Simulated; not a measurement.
# SiH₃Br (singlet): PBE0, B3LYP, r2SCAN0 over a scan of the distance Br1–H2 along a hydrogen transfer, cc-pVDZ, part 2 of 3

Gaussian basis; cc-pVDZ, all electrons in the functionals. Earlier steps stand in the parts before.

### 12 B3LYP, 1.421 Å

Contents of in.yaml:

```yaml
crystal:
  periodic: [false, false, false]
  atoms:
    - {symbol: Br, position_ang: [-1.006124, 0.015876, 0.000000]}
    - {symbol: H, position_ang: [0.414476, 0.015876, 0.000000]}
    - {symbol: Si, position_ang: [2.615876, 0.015876, 0.000000]}
    - {symbol: H, position_ang: [3.228056, -0.858408, 1.090012]}
    - {symbol: H, position_ang: [3.228056, -0.858408, -1.090012]}
basis:
  gaussian: {orbitals: cc-pVDZ}
magnetization: {spin_polarized: true, initial_magnetization: 0}
hamiltonian: {xc: {name: B3LYP}}
```

The run is started by

```
$ dft run in.yaml --threads 1 --pin off --events-out ev --progress --plain --max-ram 2393MiB
```

What it wrote (excerpt; [...] marks lines left out):

```text
Functional definition: B3LYP
  name "B3LYP"
  cite "Stephens, Devlin, Chabalowski & Frisch, J. Phys. Chem. 98, 11623 (1994) doi:10.1021/j100096a001"
  cite "Becke, Phys. Rev. A 38, 3098 (1988) doi:10.1103/PhysRevA.38.3098"
  cite "Lee, Yang & Parr, Phys. Rev. B 37, 785 (1988) doi:10.1103/PhysRevB.37.785"
  cite "Vosko, Wilk & Nusair, Can. J. Phys. 58, 1200 (1980) doi:10.1139/p80-159"
[...]
632 factors; integrals over basis functions are off by at most 1.3e-3 eV
[...]
mean field -77971.17475440 eV, -2865.3878214636 hartree, gradient 9.3e-6 eV, S^2 0.000000; 1 other end points of the search recorded, 0 dependent functions left out
reference -77971.17498290 eV, -2865.3878298610 hartree; 26, 26 occupied and 34, 34 virtual orbitals, 632 factors
Total energy: -77971.17498290 eV, -2865.3878298610 hartree
```

It took 2.4 s on 1 thread of AMD EPYC 7R43, shared host.

From the report: ⟨S²⟩ of the determinant 0.000 (pure singlet: 0.00).

### 13 B3LYP, 1.529 Å

Contents of in.yaml:

```yaml
crystal:
  periodic: [false, false, false]
  atoms:
    - {symbol: Br, position_ang: [-1.007108, 0.015876, 0.000000]}
    - {symbol: H, position_ang: [0.521892, 0.015876, 0.000000]}
    - {symbol: Si, position_ang: [2.614892, 0.015876, 0.000000]}
    - {symbol: H, position_ang: [3.227072, -0.858408, 1.090012]}
    - {symbol: H, position_ang: [3.227072, -0.858408, -1.090012]}
basis:
  gaussian: {orbitals: cc-pVDZ}
magnetization: {spin_polarized: true, initial_magnetization: 0}
hamiltonian: {xc: {name: B3LYP}}
```

The command is unchanged.

What it wrote (excerpt; [...] marks lines left out):

```text
Functional definition: B3LYP
  name "B3LYP"
  cite "Stephens, Devlin, Chabalowski & Frisch, J. Phys. Chem. 98, 11623 (1994) doi:10.1021/j100096a001"
  cite "Becke, Phys. Rev. A 38, 3098 (1988) doi:10.1103/PhysRevA.38.3098"
  cite "Lee, Yang & Parr, Phys. Rev. B 37, 785 (1988) doi:10.1103/PhysRevB.37.785"
  cite "Vosko, Wilk & Nusair, Can. J. Phys. 58, 1200 (1980) doi:10.1139/p80-159"
[...]
630 factors; integrals over basis functions are off by at most 1.5e-3 eV
[...]
mean field -77971.18377874 eV, -2865.3881531023 hartree, gradient 1.0e-5 eV, S^2 0.000000; 1 other end points of the search recorded, 0 dependent functions left out
reference -77971.18400654 eV, -2865.3881614736 hartree; 26, 26 occupied and 34, 34 virtual orbitals, 630 factors
Total energy: -77971.18400654 eV, -2865.3881614736 hartree
```

It took 3.1 s on 1 thread of AMD EPYC 7R43, shared host.

From the report: ⟨S²⟩ of the determinant 0.000 (pure singlet: 0.00).

### 14 B3LYP, 1.638 Å

Contents of in.yaml:

```yaml
crystal:
  periodic: [false, false, false]
  atoms:
    - {symbol: Br, position_ang: [-1.008098, 0.015876, 0.000000]}
    - {symbol: H, position_ang: [0.629902, 0.015876, 0.000000]}
    - {symbol: Si, position_ang: [2.613902, 0.015876, 0.000000]}
    - {symbol: H, position_ang: [3.226083, -0.858408, 1.090012]}
    - {symbol: H, position_ang: [3.226082, -0.858408, -1.090012]}
basis:
  gaussian: {orbitals: cc-pVDZ}
magnetization: {spin_polarized: true, initial_magnetization: 0}
hamiltonian: {xc: {name: B3LYP}}
```

Launched as before.

What it wrote (excerpt; [...] marks lines left out):

```text
Functional definition: B3LYP
  name "B3LYP"
  cite "Stephens, Devlin, Chabalowski & Frisch, J. Phys. Chem. 98, 11623 (1994) doi:10.1021/j100096a001"
  cite "Becke, Phys. Rev. A 38, 3098 (1988) doi:10.1103/PhysRevA.38.3098"
  cite "Lee, Yang & Parr, Phys. Rev. B 37, 785 (1988) doi:10.1103/PhysRevB.37.785"
  cite "Vosko, Wilk & Nusair, Can. J. Phys. 58, 1200 (1980) doi:10.1139/p80-159"
[...]
630 factors; integrals over basis functions are off by at most 1.8e-3 eV
[...]
mean field -77971.07101499 eV, -2865.3840091107 hartree, gradient 8.9e-6 eV, S^2 0.000000; 1 other end points of the search recorded, 0 dependent functions left out
reference -77971.07124182 eV, -2865.3840174465 hartree; 26, 26 occupied and 34, 34 virtual orbitals, 630 factors
Total energy: -77971.07124182 eV, -2865.3840174465 hartree
```

Wall time 3.2 s (1 thread of AMD EPYC 7R43, shared host).

From the report: ⟨S²⟩ of the determinant 0.000 (pure singlet: 0.00).

From 1.529 Å: +10.9 kJ/mol.

### 15 B3LYP, 1.747 Å

Contents of in.yaml:

```yaml
crystal:
  periodic: [false, false, false]
  atoms:
    - {symbol: Br, position_ang: [-1.009087, 0.015876, 0.000000]}
    - {symbol: H, position_ang: [0.737913, 0.015876, 0.000000]}
    - {symbol: Si, position_ang: [2.612913, 0.015876, 0.000000]}
    - {symbol: H, position_ang: [3.225093, -0.858408, 1.090012]}
    - {symbol: H, position_ang: [3.225093, -0.858408, -1.090012]}
basis:
  gaussian: {orbitals: cc-pVDZ}
magnetization: {spin_polarized: true, initial_magnetization: 0}
hamiltonian: {xc: {name: B3LYP}}
```

Launched as before.

What it wrote (excerpt; [...] marks lines left out):

```text
Functional definition: B3LYP
  name "B3LYP"
  cite "Stephens, Devlin, Chabalowski & Frisch, J. Phys. Chem. 98, 11623 (1994) doi:10.1021/j100096a001"
  cite "Becke, Phys. Rev. A 38, 3098 (1988) doi:10.1103/PhysRevA.38.3098"
  cite "Lee, Yang & Parr, Phys. Rev. B 37, 785 (1988) doi:10.1103/PhysRevB.37.785"
  cite "Vosko, Wilk & Nusair, Can. J. Phys. 58, 1200 (1980) doi:10.1139/p80-159"
[...]
633 factors; integrals over basis functions are off by at most 1.4e-3 eV
[...]
mean field -77970.92666106 eV, -2865.3787042017 hartree, gradient 1.2e-6 eV, S^2 0.000000; 1 other end points of the search recorded, 0 dependent functions left out
reference -77970.92688670 eV, -2865.3787124937 hartree; 26, 26 occupied and 34, 34 virtual orbitals, 633 factors
Total energy: -77970.92688670 eV, -2865.3787124937 hartree
```

It took 3.7 s on 1 thread of AMD EPYC 7R43, shared host.

From the report: ⟨S²⟩ of the determinant 0.000 (pure singlet: 0.00).

From 1.529 Å: +24.8 kJ/mol.

### 16 B3LYP, 1.856 Å

Contents of in.yaml:

```yaml
crystal:
  periodic: [false, false, false]
  atoms:
    - {symbol: Br, position_ang: [-1.010077, 0.015876, 0.000000]}
    - {symbol: H, position_ang: [0.845923, 0.015876, 0.000000]}
    - {symbol: Si, position_ang: [2.611923, 0.015876, 0.000000]}
    - {symbol: H, position_ang: [3.224103, -0.858408, 1.090012]}
    - {symbol: H, position_ang: [3.224103, -0.858408, -1.090012]}
basis:
  gaussian: {orbitals: cc-pVDZ}
magnetization: {spin_polarized: true, initial_magnetization: 0}
hamiltonian: {xc: {name: B3LYP}}
```

Same command.

What it wrote (excerpt; [...] marks lines left out):

```text
Functional definition: B3LYP
  name "B3LYP"
  cite "Stephens, Devlin, Chabalowski & Frisch, J. Phys. Chem. 98, 11623 (1994) doi:10.1021/j100096a001"
  cite "Becke, Phys. Rev. A 38, 3098 (1988) doi:10.1103/PhysRevA.38.3098"
  cite "Lee, Yang & Parr, Phys. Rev. B 37, 785 (1988) doi:10.1103/PhysRevB.37.785"
  cite "Vosko, Wilk & Nusair, Can. J. Phys. 58, 1200 (1980) doi:10.1139/p80-159"
[...]
631 factors; integrals over basis functions are off by at most 1.4e-3 eV
[...]
mean field -77970.80699893 eV, -2865.3743066996 hartree, gradient 2.7e-5 eV, S^2 0.210882; 7 other end points of the search recorded, 0 dependent functions left out
reference -77970.80722273 eV, -2865.3743149239 hartree; 26, 26 occupied and 34, 34 virtual orbitals, 631 factors
Total energy: -77970.80722273 eV, -2865.3743149239 hartree
```

Run time: 6 s. Hardware: 1 thread of AMD EPYC 7R43, shared host.

From the report: ⟨S²⟩ of the determinant 0.211 (pure singlet: 0.00).

From 1.529 Å: +36.4 kJ/mol.

### 17 B3LYP, 1.964 Å

Contents of in.yaml:

```yaml
crystal:
  periodic: [false, false, false]
  atoms:
    - {symbol: Br, position_ang: [-1.011058, 0.015876, 0.000000]}
    - {symbol: H, position_ang: [0.952942, 0.015876, 0.000000]}
    - {symbol: Si, position_ang: [2.610942, 0.015876, 0.000000]}
    - {symbol: H, position_ang: [3.223123, -0.858408, 1.090012]}
    - {symbol: H, position_ang: [3.223123, -0.858408, -1.090012]}
basis:
  gaussian: {orbitals: cc-pVDZ}
magnetization: {spin_polarized: true, initial_magnetization: 0}
hamiltonian: {xc: {name: B3LYP}}
```

Launched as before.

What it wrote (excerpt; [...] marks lines left out):

```text
Functional definition: B3LYP
  name "B3LYP"
  cite "Stephens, Devlin, Chabalowski & Frisch, J. Phys. Chem. 98, 11623 (1994) doi:10.1021/j100096a001"
  cite "Becke, Phys. Rev. A 38, 3098 (1988) doi:10.1103/PhysRevA.38.3098"
  cite "Lee, Yang & Parr, Phys. Rev. B 37, 785 (1988) doi:10.1103/PhysRevB.37.785"
  cite "Vosko, Wilk & Nusair, Can. J. Phys. 58, 1200 (1980) doi:10.1139/p80-159"
[...]
629 factors; integrals over basis functions are off by at most 1.2e-3 eV
[...]
mean field -77970.74293808 eV, -2865.3719525065 hartree, gradient 2.2e-5 eV, S^2 0.426982; 6 other end points of the search recorded, 0 dependent functions left out
reference -77970.74316075 eV, -2865.3719606898 hartree; 26, 26 occupied and 34, 34 virtual orbitals, 629 factors
Total energy: -77970.74316075 eV, -2865.3719606898 hartree
```

Wall time 6.5 s (1 thread of AMD EPYC 7R43, shared host).

From the report: ⟨S²⟩ of the determinant 0.427 (pure singlet: 0.00).

From 1.529 Å: +42.5 kJ/mol.

### 18 B3LYP, 2.073 Å

Contents of in.yaml:

```yaml
crystal:
  periodic: [false, false, false]
  atoms:
    - {symbol: Br, position_ang: [-1.012047, 0.015876, 0.000000]}
    - {symbol: H, position_ang: [1.060953, 0.015876, 0.000000]}
    - {symbol: Si, position_ang: [2.609953, 0.015876, 0.000000]}
    - {symbol: H, position_ang: [3.222133, -0.858408, 1.090012]}
    - {symbol: H, position_ang: [3.222133, -0.858408, -1.090012]}
basis:
  gaussian: {orbitals: cc-pVDZ}
magnetization: {spin_polarized: true, initial_magnetization: 0}
hamiltonian: {xc: {name: B3LYP}}
```

The command is unchanged.

What it wrote (excerpt; [...] marks lines left out):

```text
Functional definition: B3LYP
  name "B3LYP"
  cite "Stephens, Devlin, Chabalowski & Frisch, J. Phys. Chem. 98, 11623 (1994) doi:10.1021/j100096a001"
  cite "Becke, Phys. Rev. A 38, 3098 (1988) doi:10.1103/PhysRevA.38.3098"
  cite "Lee, Yang & Parr, Phys. Rev. B 37, 785 (1988) doi:10.1103/PhysRevB.37.785"
  cite "Vosko, Wilk & Nusair, Can. J. Phys. 58, 1200 (1980) doi:10.1139/p80-159"
[...]
627 factors; integrals over basis functions are off by at most 1.7e-3 eV
[...]
mean field -77970.68619069 eV, -2865.3698670784 hartree, gradient 1.5e-5 eV, S^2 0.573435; 9 other end points of the search recorded, 0 dependent functions left out
reference -77970.68641326 eV, -2865.3698752580 hartree; 26, 26 occupied and 34, 34 virtual orbitals, 627 factors
Total energy: -77970.68641326 eV, -2865.3698752580 hartree
```

Wall time 8 s (1 thread of AMD EPYC 7R43, shared host).

From the report: ⟨S²⟩ of the determinant 0.573 (pure singlet: 0.00). The determinant is far from a pure spin state, so its energy mixes those of several spin states (harmless only where they are near-degenerate, as at dissociation).

From 1.529 Å: +48.0 kJ/mol.

### 19 B3LYP, 2.182 Å

Contents of in.yaml:

```yaml
crystal:
  periodic: [false, false, false]
  atoms:
    - {symbol: Br, position_ang: [-1.013037, 0.015876, 0.000000]}
    - {symbol: H, position_ang: [1.168963, 0.015876, 0.000000]}
    - {symbol: Si, position_ang: [2.608963, 0.015876, 0.000000]}
    - {symbol: H, position_ang: [3.221143, -0.858408, 1.090012]}
    - {symbol: H, position_ang: [3.221143, -0.858408, -1.090012]}
basis:
  gaussian: {orbitals: cc-pVDZ}
magnetization: {spin_polarized: true, initial_magnetization: 0}
hamiltonian: {xc: {name: B3LYP}}
```

Launched as before.

What it wrote (excerpt; [...] marks lines left out):

```text
Functional definition: B3LYP
  name "B3LYP"
  cite "Stephens, Devlin, Chabalowski & Frisch, J. Phys. Chem. 98, 11623 (1994) doi:10.1021/j100096a001"
  cite "Becke, Phys. Rev. A 38, 3098 (1988) doi:10.1103/PhysRevA.38.3098"
  cite "Lee, Yang & Parr, Phys. Rev. B 37, 785 (1988) doi:10.1103/PhysRevB.37.785"
  cite "Vosko, Wilk & Nusair, Can. J. Phys. 58, 1200 (1980) doi:10.1139/p80-159"
[...]
627 factors; integrals over basis functions are off by at most 1.3e-3 eV
[...]
mean field -77970.54243067 eV, -2865.3645839954 hartree, gradient 2.5e-5 eV, S^2 0.661310; 6 other end points of the search recorded, 0 dependent functions left out
reference -77970.54265343 eV, -2865.3645921817 hartree; 26, 26 occupied and 34, 34 virtual orbitals, 627 factors
Total energy: -77970.54265343 eV, -2865.3645921817 hartree
```

Run time: 7.5 s. Hardware: 1 thread of AMD EPYC 7R43, shared host.

From the report: ⟨S²⟩ of the determinant 0.661 (pure singlet: 0.00). The determinant is far from a pure spin state, so its energy mixes those of several spin states (harmless only where they are near-degenerate, as at dissociation).

From 1.529 Å: +61.9 kJ/mol.

### 20 r2SCAN0, 1.321 Å

Contents of in.yaml:

```yaml
crystal:
  periodic: [false, false, false]
  atoms:
    - {symbol: Br, position_ang: [-1.005220, 0.015876, 0.000000]}
    - {symbol: H, position_ang: [0.315780, 0.015876, 0.000000]}
    - {symbol: Si, position_ang: [2.616780, 0.015876, 0.000000]}
    - {symbol: H, position_ang: [3.228961, -0.858408, 1.090012]}
    - {symbol: H, position_ang: [3.228961, -0.858408, -1.090012]}
basis:
  gaussian: {orbitals: cc-pVDZ}
magnetization: {spin_polarized: true, initial_magnetization: 0}
hamiltonian: {xc: {name: r2SCAN0}}
```

Same command.

What it wrote (excerpt; [...] marks lines left out):

```text
Functional definition: r2SCAN0
  name "r2SCAN0"
  cite "Bursch, Neugebauer, Ehlert & Grimme, J. Chem. Phys. 156, 134105 (2022) doi:10.1063/5.0086040"
  cite "Furness, Kaplan, Ning, Perdew & Sun, J. Phys. Chem. Lett. 11, 8208 (2020) doi:10.1021/acs.jpclett.0c02405"
  cite "Furness, Kaplan, Ning, Perdew & Sun, J. Phys. Chem. Lett. 11, 9248 (2020) doi:10.1021/acs.jpclett.0c03077"
  parent r2scan
[...]
630 factors; integrals over basis functions are off by at most 1.2e-3 eV
[...]
mean field -77968.00457554 eV, -2865.2713195395 hartree, gradient 1.9e-5 eV, S^2 0.197328; 3 other end points of the search recorded, 0 dependent functions left out
reference -77968.00458324 eV, -2865.2713198223 hartree; 26, 26 occupied and 34, 34 virtual orbitals, 630 factors
Total energy: -77968.00458324 eV, -2865.2713198223 hartree
```

Run time: 11 s. Hardware: 1 thread of AMD EPYC 7R43, shared host.

From the report: ⟨S²⟩ of the determinant 0.197 (pure singlet: 0.00).

### 21 r2SCAN0, 1.421 Å

Contents of in.yaml:

```yaml
crystal:
  periodic: [false, false, false]
  atoms:
    - {symbol: Br, position_ang: [-1.006124, 0.015876, 0.000000]}
    - {symbol: H, position_ang: [0.414476, 0.015876, 0.000000]}
    - {symbol: Si, position_ang: [2.615876, 0.015876, 0.000000]}
    - {symbol: H, position_ang: [3.228056, -0.858408, 1.090012]}
    - {symbol: H, position_ang: [3.228056, -0.858408, -1.090012]}
basis:
  gaussian: {orbitals: cc-pVDZ}
magnetization: {spin_polarized: true, initial_magnetization: 0}
hamiltonian: {xc: {name: r2SCAN0}}
```

The command is unchanged.

What it wrote (excerpt; [...] marks lines left out):

```text
Functional definition: r2SCAN0
  name "r2SCAN0"
  cite "Bursch, Neugebauer, Ehlert & Grimme, J. Chem. Phys. 156, 134105 (2022) doi:10.1063/5.0086040"
  cite "Furness, Kaplan, Ning, Perdew & Sun, J. Phys. Chem. Lett. 11, 8208 (2020) doi:10.1021/acs.jpclett.0c02405"
  cite "Furness, Kaplan, Ning, Perdew & Sun, J. Phys. Chem. Lett. 11, 9248 (2020) doi:10.1021/acs.jpclett.0c03077"
  parent r2scan
[...]
632 factors; integrals over basis functions are off by at most 1.3e-3 eV
[...]
mean field -77968.22338640 eV, -2865.2793606903 hartree, gradient 2.0e-5 eV, S^2 0.199064; 3 other end points of the search recorded, 0 dependent functions left out
reference -77968.22339410 eV, -2865.2793609733 hartree; 26, 26 occupied and 34, 34 virtual orbitals, 632 factors
Total energy: -77968.22339410 eV, -2865.2793609733 hartree
```

Run time: 10 s. Hardware: 1 thread of AMD EPYC 7R43, shared host.

From the report: ⟨S²⟩ of the determinant 0.199 (pure singlet: 0.00).

### 22 r2SCAN0, 1.529 Å

Contents of in.yaml:

```yaml
crystal:
  periodic: [false, false, false]
  atoms:
    - {symbol: Br, position_ang: [-1.007108, 0.015876, 0.000000]}
    - {symbol: H, position_ang: [0.521892, 0.015876, 0.000000]}
    - {symbol: Si, position_ang: [2.614892, 0.015876, 0.000000]}
    - {symbol: H, position_ang: [3.227072, -0.858408, 1.090012]}
    - {symbol: H, position_ang: [3.227072, -0.858408, -1.090012]}
basis:
  gaussian: {orbitals: cc-pVDZ}
magnetization: {spin_polarized: true, initial_magnetization: 0}
hamiltonian: {xc: {name: r2SCAN0}}
```

Same command.

What it wrote (excerpt; [...] marks lines left out):

```text
Functional definition: r2SCAN0
  name "r2SCAN0"
  cite "Bursch, Neugebauer, Ehlert & Grimme, J. Chem. Phys. 156, 134105 (2022) doi:10.1063/5.0086040"
  cite "Furness, Kaplan, Ning, Perdew & Sun, J. Phys. Chem. Lett. 11, 8208 (2020) doi:10.1021/acs.jpclett.0c02405"
  cite "Furness, Kaplan, Ning, Perdew & Sun, J. Phys. Chem. Lett. 11, 9248 (2020) doi:10.1021/acs.jpclett.0c03077"
  parent r2scan
[...]
630 factors; integrals over basis functions are off by at most 1.5e-3 eV
[...]
mean field -77968.20970889 eV, -2865.2788580509 hartree, gradient 1.7e-5 eV, S^2 0.216478; 3 other end points of the search recorded, 0 dependent functions left out
reference -77968.20971659 eV, -2865.2788583341 hartree; 26, 26 occupied and 34, 34 virtual orbitals, 630 factors
Total energy: -77968.20971659 eV, -2865.2788583341 hartree
```

Run time: 9.5 s. Hardware: 1 thread of AMD EPYC 7R43, shared host.

From the report: ⟨S²⟩ of the determinant 0.216 (pure singlet: 0.00).

### 23 r2SCAN0, 1.638 Å

Contents of in.yaml:

```yaml
crystal:
  periodic: [false, false, false]
  atoms:
    - {symbol: Br, position_ang: [-1.008098, 0.015876, 0.000000]}
    - {symbol: H, position_ang: [0.629902, 0.015876, 0.000000]}
    - {symbol: Si, position_ang: [2.613902, 0.015876, 0.000000]}
    - {symbol: H, position_ang: [3.226083, -0.858408, 1.090012]}
    - {symbol: H, position_ang: [3.226082, -0.858408, -1.090012]}
basis:
  gaussian: {orbitals: cc-pVDZ}
magnetization: {spin_polarized: true, initial_magnetization: 0}
hamiltonian: {xc: {name: r2SCAN0}}
```

Same command.

What it wrote (excerpt; [...] marks lines left out):

```text
Functional definition: r2SCAN0
  name "r2SCAN0"
  cite "Bursch, Neugebauer, Ehlert & Grimme, J. Chem. Phys. 156, 134105 (2022) doi:10.1063/5.0086040"
  cite "Furness, Kaplan, Ning, Perdew & Sun, J. Phys. Chem. Lett. 11, 8208 (2020) doi:10.1021/acs.jpclett.0c02405"
  cite "Furness, Kaplan, Ning, Perdew & Sun, J. Phys. Chem. Lett. 11, 9248 (2020) doi:10.1021/acs.jpclett.0c03077"
  parent r2scan
[...]
630 factors; integrals over basis functions are off by at most 1.8e-3 eV
[...]
mean field -77968.08336955 eV, -2865.2742151659 hartree, gradient 2.4e-5 eV, S^2 0.274663; 3 other end points of the search recorded, 0 dependent functions left out
reference -77968.08337727 eV, -2865.2742154495 hartree; 26, 26 occupied and 34, 34 virtual orbitals, 630 factors
Total energy: -77968.08337727 eV, -2865.2742154495 hartree
```

It took 9.5 s on 1 thread of AMD EPYC 7R43, shared host.

From the report: ⟨S²⟩ of the determinant 0.275 (pure singlet: 0.00).

From 1.529 Å: +12.2 kJ/mol.

### 24 r2SCAN0, 1.747 Å

Contents of in.yaml:

```yaml
crystal:
  periodic: [false, false, false]
  atoms:
    - {symbol: Br, position_ang: [-1.009087, 0.015876, 0.000000]}
    - {symbol: H, position_ang: [0.737913, 0.015876, 0.000000]}
    - {symbol: Si, position_ang: [2.612913, 0.015876, 0.000000]}
    - {symbol: H, position_ang: [3.225093, -0.858408, 1.090012]}
    - {symbol: H, position_ang: [3.225093, -0.858408, -1.090012]}
basis:
  gaussian: {orbitals: cc-pVDZ}
magnetization: {spin_polarized: true, initial_magnetization: 0}
hamiltonian: {xc: {name: r2SCAN0}}
```

Same command.

What it wrote (excerpt; [...] marks lines left out):

```text
Functional definition: r2SCAN0
  name "r2SCAN0"
  cite "Bursch, Neugebauer, Ehlert & Grimme, J. Chem. Phys. 156, 134105 (2022) doi:10.1063/5.0086040"
  cite "Furness, Kaplan, Ning, Perdew & Sun, J. Phys. Chem. Lett. 11, 8208 (2020) doi:10.1021/acs.jpclett.0c02405"
  cite "Furness, Kaplan, Ning, Perdew & Sun, J. Phys. Chem. Lett. 11, 9248 (2020) doi:10.1021/acs.jpclett.0c03077"
  parent r2scan
[...]
633 factors; integrals over basis functions are off by at most 1.4e-3 eV
[...]
mean field -77967.94894214 eV, -2865.2692750497 hartree, gradient 2.2e-5 eV, S^2 0.391134; 3 other end points of the search recorded, 0 dependent functions left out
reference -77967.94894988 eV, -2865.2692753340 hartree; 26, 26 occupied and 34, 34 virtual orbitals, 633 factors
Total energy: -77967.94894988 eV, -2865.2692753340 hartree
```

Wall time 9.5 s (1 thread of AMD EPYC 7R43, shared host).

From the report: ⟨S²⟩ of the determinant 0.391 (pure singlet: 0.00).

From 1.529 Å: +25.2 kJ/mol.

### 25 r2SCAN0, 1.856 Å

Contents of in.yaml:

```yaml
crystal:
  periodic: [false, false, false]
  atoms:
    - {symbol: Br, position_ang: [-1.010077, 0.015876, 0.000000]}
    - {symbol: H, position_ang: [0.845923, 0.015876, 0.000000]}
    - {symbol: Si, position_ang: [2.611923, 0.015876, 0.000000]}
    - {symbol: H, position_ang: [3.224103, -0.858408, 1.090012]}
    - {symbol: H, position_ang: [3.224103, -0.858408, -1.090012]}
basis:
  gaussian: {orbitals: cc-pVDZ}
magnetization: {spin_polarized: true, initial_magnetization: 0}
hamiltonian: {xc: {name: r2SCAN0}}
```

The command is unchanged.

What it wrote (excerpt; [...] marks lines left out):

```text
Functional definition: r2SCAN0
  name "r2SCAN0"
  cite "Bursch, Neugebauer, Ehlert & Grimme, J. Chem. Phys. 156, 134105 (2022) doi:10.1063/5.0086040"
  cite "Furness, Kaplan, Ning, Perdew & Sun, J. Phys. Chem. Lett. 11, 8208 (2020) doi:10.1021/acs.jpclett.0c02405"
  cite "Furness, Kaplan, Ning, Perdew & Sun, J. Phys. Chem. Lett. 11, 9248 (2020) doi:10.1021/acs.jpclett.0c03077"
  parent r2scan
[...]
631 factors; integrals over basis functions are off by at most 1.4e-3 eV
[...]
mean field -77967.86816843 eV, -2865.2663066707 hartree, gradient 3.1e-5 eV, S^2 0.536796; 7 other end points of the search recorded, 0 dependent functions left out
reference -77967.86817618 eV, -2865.2663069556 hartree; 26, 26 occupied and 34, 34 virtual orbitals, 631 factors
Total energy: -77967.86817618 eV, -2865.2663069556 hartree
```

Wall time 14 s (1 thread of AMD EPYC 7R43, shared host).

From the report: ⟨S²⟩ of the determinant 0.537 (pure singlet: 0.00). The determinant is far from a pure spin state, so its energy mixes those of several spin states (harmless only where they are near-degenerate, as at dissociation).

From 1.529 Å: +33.0 kJ/mol.

[end of part 2 of 3]
